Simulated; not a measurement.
# BGeF (quintet): correlated methods under varied settings

What do other methods and options give for BGeF (quintet) at this geometry, and how long do they take?

Program: an electronic-structure code, Gaussian basis. Level of theory: the settings change from run to run. These are calculated values, not measurements.

25 further runs of the same task are left out: 2 for a known fault of the program, 11 that didn't finish, 12 set aside as unsound or not needed. Runs told in other sessions of the task aren't counted.

### Step 1. The system

The geometry is a PBE0/def2-TZVP stationary point (not a proven minimum) of the parent state, kept for this charge and spin. No spin-orbit coupling is included. The filled d shell of Ge may be among the frozen orbitals whatever the setting's name suggests.

3 atoms, charge 0, spin multiplicity 5.

Atoms are counted from 1 here; the program's logs count them from 0.

Bond lengths: F1–B2 1.280 Å, B2–Ge3 1.971 Å. Angles: F1–B2–Ge3 180.0°.

### Step 2. MP2 on UHF/cc-pVDZ

File in.yaml:

```yaml
crystal:
  periodic: [false, false, false]
  atoms:
    - {symbol: F, position_ang: [0.000000, 0.000000, -1.510700]}
    - {symbol: B, position_ang: [0.000000, 0.000000, -0.230200]}
    - {symbol: Ge, position_ang: [0.000000, 0.000000, 1.740900]}
basis:
  gaussian: {orbitals: cc-pVDZ}
magnetization: {spin_polarized: true, initial_magnetization: 4}
correlation: {method: mp2, electrons: outside_noble_gas}
output: {forces: true}
```

Launch:

```console
$ dft run in.yaml --threads 1 --pin off --events-out ev --progress --plain --max-ram 2393MiB
```

The log of the run:

```text
Functional definition: HF
  name "HF"
  cite "Fock, Z. Phys. 61, 126 (1930) doi:10.1007/BF01340294"
  parent pbe
  exchange = exact_x
  correlation = 0
589 factors; integrals over basis functions are off by at most 9.6e-4 eV
mean field evaluation 1: about -59844.1548 eV, gradient 1.4e1 eV
mean field evaluation 2: about -59844.2099 eV, gradient 1.4e1 eV
mean field evaluation 4: about -59846.2762 eV, gradient 3.6e0 eV
mean field evaluation 8: about -59846.4586 eV, gradient 7.2e-1 eV
mean field evaluation 16: about -59846.4748 eV, gradient 3.5e-6 eV
mean field evaluation 32: about -59846.4748 eV, gradient 5.9e-2 eV
mean field -59846.47483347 eV, -2199.3173847325 hartree, gradient 3.6e-6 eV, S^2 6.018157; 3 other end points of the search recorded, 0 dependent functions left out
16 core orbitals not correlated: weight in the atoms' cores, before any rotation towards them, 0.999 or more for the frozen orbitals, at most 0.000 for the correlated occupied ones
reference -59846.47483347 eV, -2199.3173847325 hartree; 9, 5 occupied and 30, 34 virtual orbitals, 589 factors
second order -7.59629597 eV of doubles, -0.00000000 eV of singles
the calculation of the forces begins
Total energy: -59854.07112944 eV, -2199.5965434605 hartree
Atom 0 at     0.000000     0.000000    -1.510700 Å, force    -0.000000    -0.000000    -2.976196 eV/Å
Atom 1 at     0.000000     0.000000    -0.230200 Å, force     0.000000     0.000000     1.915131 eV/Å
Atom 2 at     0.000000     0.000000     1.740900 Å, force     0.000000    -0.000000     1.061065 eV/Å
Dipole moment:     0.000000    -0.000000     0.248801 e Å
```

Run time: 2.4 s. Hardware: 1 thread of Arm Neoverse V1, shared host.

From the report: ⟨S²⟩ of the determinant 6.018 (pure quintet: 6.00).

### Step 3. CISD/cc-pVDZ

File in.yaml:

```yaml
crystal:
  periodic: [false, false, false]
  atoms:
    - {symbol: F, position_ang: [0.000000, 0.000000, -1.510700]}
    - {symbol: B, position_ang: [0.000000, 0.000000, -0.230200]}
    - {symbol: Ge, position_ang: [0.000000, 0.000000, 1.740900]}
basis:
  gaussian: {orbitals: cc-pVDZ}
magnetization: {spin_polarized: false, initial_magnetization: 4}
correlation: {active_space: {ras: {orbitals: [5, 4, 30], electrons: 14, max_holes: 2, max_particles: 2}, fixed_orbitals: true}}
scf: {lower_state_search: off}
```

The command is unchanged.

The log of the run:

```text
Functional definition: HF
  name "HF"
  cite "Fock, Z. Phys. 61, 126 (1930) doi:10.1007/BF01340294"
  parent pbe
  exchange = exact_x
  correlation = 0
these checks for a lower state are left out or cut short: stability, starts, cluster_reference, orbital_swaps, neighbouring_geometries, increment
589 factors; integrals over basis functions are off by at most 9.6e-4 eV
mean field evaluation 1: about -59844.2794 eV, gradient 2.0e1 eV
mean field evaluation 2: about -59844.3304 eV, gradient 2.0e1 eV
mean field evaluation 4: about -59846.2238 eV, gradient 2.3e0 eV
mean field evaluation 8: about -59846.2932 eV, gradient 4.2e-1 eV
mean field evaluation 16: about -59846.3035 eV, gradient 1.5e-6 eV
mean field -59846.30354567 eV, -2199.3110900219 hartree, gradient 1.4e-6 eV, S^2 6.000000; 0 other end points of the search recorded, 0 dependent functions left out
reference -59846.30354567 eV, -2199.3110900219 hartree; 25, 21 occupied and 30, 34 virtual orbitals, 589 factors
state -59854.00524454 eV, -2199.5941222351 hartree
Total energy: -59854.00524454 eV, -2199.5941222351 hartree
Checks for a lower state left out: stability, starts, cluster_reference, orbital_swaps, neighbouring_geometries, increment
```

It took 19 s on 1 thread of Arm Neoverse V1, shared host.

From the report: 300,752 determinants.

### Step 4. CISD/cc-pVDZ

Edit in.yaml of step 3 so:

```diff
@@ -11 +11,2 @@
 scf: {lower_state_search: off}
+output: {forces: true}
```

Same command.

The log of the run:

```text
Functional definition: HF
  name "HF"
  cite "Fock, Z. Phys. 61, 126 (1930) doi:10.1007/BF01340294"
  parent pbe
  exchange = exact_x
  correlation = 0
these checks for a lower state are left out or cut short: starts, cluster_reference, orbital_swaps, neighbouring_geometries, increment
589 factors; integrals over basis functions are off by at most 9.6e-4 eV
mean field evaluation 1: about -59844.2794 eV, gradient 2.0e1 eV
mean field evaluation 2: about -59844.3304 eV, gradient 2.0e1 eV
mean field evaluation 4: about -59846.2238 eV, gradient 2.3e0 eV
mean field evaluation 8: about -59846.2932 eV, gradient 4.2e-1 eV
mean field evaluation 16: about -59846.3035 eV, gradient 1.5e-6 eV
mean field -59846.30354567 eV, -2199.3110900219 hartree, gradient 1.4e-6 eV, S^2 6.000000; 0 other end points of the search recorded, 0 dependent functions left out
reference -59846.30354567 eV, -2199.3110900219 hartree; 25, 21 occupied and 30, 34 virtual orbitals, 589 factors
state -59854.00524458 eV, -2199.5941222364 hartree
the calculation of the forces begins
Total energy: -59854.00524458 eV, -2199.5941222364 hartree
Atom 0 at     0.000000     0.000000    -1.510700 Å, force     0.000000     0.000000    -2.753573 eV/Å
Atom 1 at     0.000000     0.000000    -0.230200 Å, force     0.000000    -0.000000     1.637050 eV/Å
Atom 2 at     0.000000     0.000000     1.740900 Å, force    -0.000000    -0.000000     1.116523 eV/Å
Dipole moment:    -0.000000    -0.000000     0.261451 e Å
Checks for a lower state left out: starts, cluster_reference, orbital_swaps, neighbouring_geometries, increment
```

Wall time 30 s (1 thread of Arm Neoverse V1, shared host).

From the report: 300,752 determinants.

### Step 5. BCCD on ROHF/cc-pVDZ

Edit in.yaml of step 4 so:

```diff
@@ -9,4 +9,3 @@
 magnetization: {spin_polarized: false, initial_magnetization: 4}
-correlation: {active_space: {ras: {orbitals: [5, 4, 30], electrons: 14, max_holes: 2, max_particles: 2}, fixed_orbitals: true}}
-scf: {lower_state_search: off}
+correlation: {method: bccd, electrons: outside_noble_gas}
 output: {forces: true}
```

The command is unchanged.

The log of the run:

```text
Functional definition: HF
  name "HF"
  cite "Fock, Z. Phys. 61, 126 (1930) doi:10.1007/BF01340294"
  parent pbe
  exchange = exact_x
  correlation = 0
589 factors; integrals over basis functions are off by at most 9.6e-4 eV
mean field evaluation 1: about -59844.2794 eV, gradient 2.0e1 eV
mean field evaluation 2: about -59844.3304 eV, gradient 2.0e1 eV
mean field evaluation 4: about -59846.2238 eV, gradient 2.3e0 eV
mean field evaluation 8: about -59846.2932 eV, gradient 4.2e-1 eV
mean field evaluation 16: about -59846.3035 eV, gradient 1.5e-6 eV
mean field evaluation 32: about -59846.3035 eV, gradient 3.6e-6 eV
mean field evaluation 64: about -59846.3035 eV, gradient 1.5e-6 eV
mean field evaluation 96: about -59844.1590 eV, gradient 7.2e-3 eV
mean field evaluation 128: about -59846.2727 eV, gradient 7.7e-1 eV
mean field evaluation 160: about -59844.1590 eV, gradient 3.1e-3 eV
mean field -59846.30354567 eV, -2199.3110900219 hartree, gradient 1.5e-6 eV, S^2 6.000000; 6 other end points of the search recorded, 0 dependent functions left out
determinant -59846.30354567 eV, -2199.3110900219 hartree, with singles and doubles -59854.62985292 eV, -2199.6170761695 hartree
determinant -59844.15903387 eV, -2199.2322806669 hartree, with singles and doubles -59852.90160609 eV, -2199.5535642699 hartree
16 core orbitals not correlated: weight in the atoms' cores, before any rotation towards them, 1.000 or more for the frozen orbitals, at most 0.000 for the correlated occupied ones
reference -59846.30354567 eV, -2199.3110900219 hartree; 9, 5 occupied and 30, 34 virtual orbitals, 589 factors
second order -7.68928070 eV of doubles, -0.08178014 eV of singles
cycle   1  -8.30607001 eV  change    2.0e-2 eV  update   1.2e-2
cycle   2  -8.30351550 eV  change    2.6e-3 eV  update   4.8e-3
cycle   3  -8.30377621 eV  change   -2.6e-4 eV  update   3.1e-3
cycle   4  -8.30142274 eV  change    2.4e-3 eV  update   1.4e-3
cycle   5  -8.30275833 eV  change   -1.3e-3 eV  update   6.7e-4
cycle   6  -8.30295459 eV  change   -2.0e-4 eV  update   2.5e-4
cycle   7  -8.30287310 eV  change    8.1e-5 eV  update   7.9e-5
cycle   8  -8.30288092 eV  change   -7.8e-6 eV  update   2.8e-5
cycle   9  -8.30288505 eV  change   -4.1e-6 eV  update   8.7e-6
cycle  10  -8.30288397 eV  change    1.1e-6 eV  update   3.7e-6
cycle  11  -8.30288449 eV  change   -5.2e-7 eV  update   1.5e-6
cycle  12  -8.30288456 eV  change   -6.3e-8 eV  update   6.1e-7
the calculation of the forces begins
Total energy: -59854.60643023 eV, -2199.6162154015 hartree
Atom 0 at     0.000000     0.000000    -1.510700 Å, force     0.000000     0.000000    -2.941845 eV/Å
Atom 1 at     0.000000     0.000000    -0.230200 Å, force     0.000000    -0.000000     1.656749 eV/Å
Atom 2 at     0.000000     0.000000     1.740900 Å, force    -0.000000     0.000000     1.285097 eV/Å
Dipole moment:     0.000000    -0.000000     0.259645 e Å
```

Run time: 8 s. Hardware: 1 thread of Arm Neoverse V1, shared host.

From the report: correlation -8.3029 eV; largest double amplitude 0.08.

### Step 6. All runs side by side

| level | correlated | functions | energy (eV) | time |
| --- | --- | --- | --- | --- |
| MP2 on UHF/cc-pVDZ | outside noble gas | 55 | -59854.0711 | 2.4 s |
| CISD/cc-pVDZ | outside noble gas | 55 | -59854.0052 | 19 s |
| CISD/cc-pVDZ | outside noble gas | 55 | -59854.0052 | 30 s |
| BCCD on ROHF/cc-pVDZ | outside noble gas | 55 | -59854.6064 | 8 s |

### Step 7. What came out

| quantity | value |
| --- | --- |
| runs | 4 |
| quickest | MP2 on UHF/cc-pVDZ, 2.4 s |
| slowest | CISD/cc-pVDZ, 30 s |

What this shows: Total energies in different bases, with other cores or another treatment of relativity can't be set against each other. «valence» and «outside noble gas» are the program's key words; the logs give how many orbitals each freezes, and for Ga to Kr the 3d shell needn't follow the word's plain sense. CISD/cc-pVDZ took 12 times as long as MP2 on UHF/cc-pVDZ; the jobs differ in more than the method.
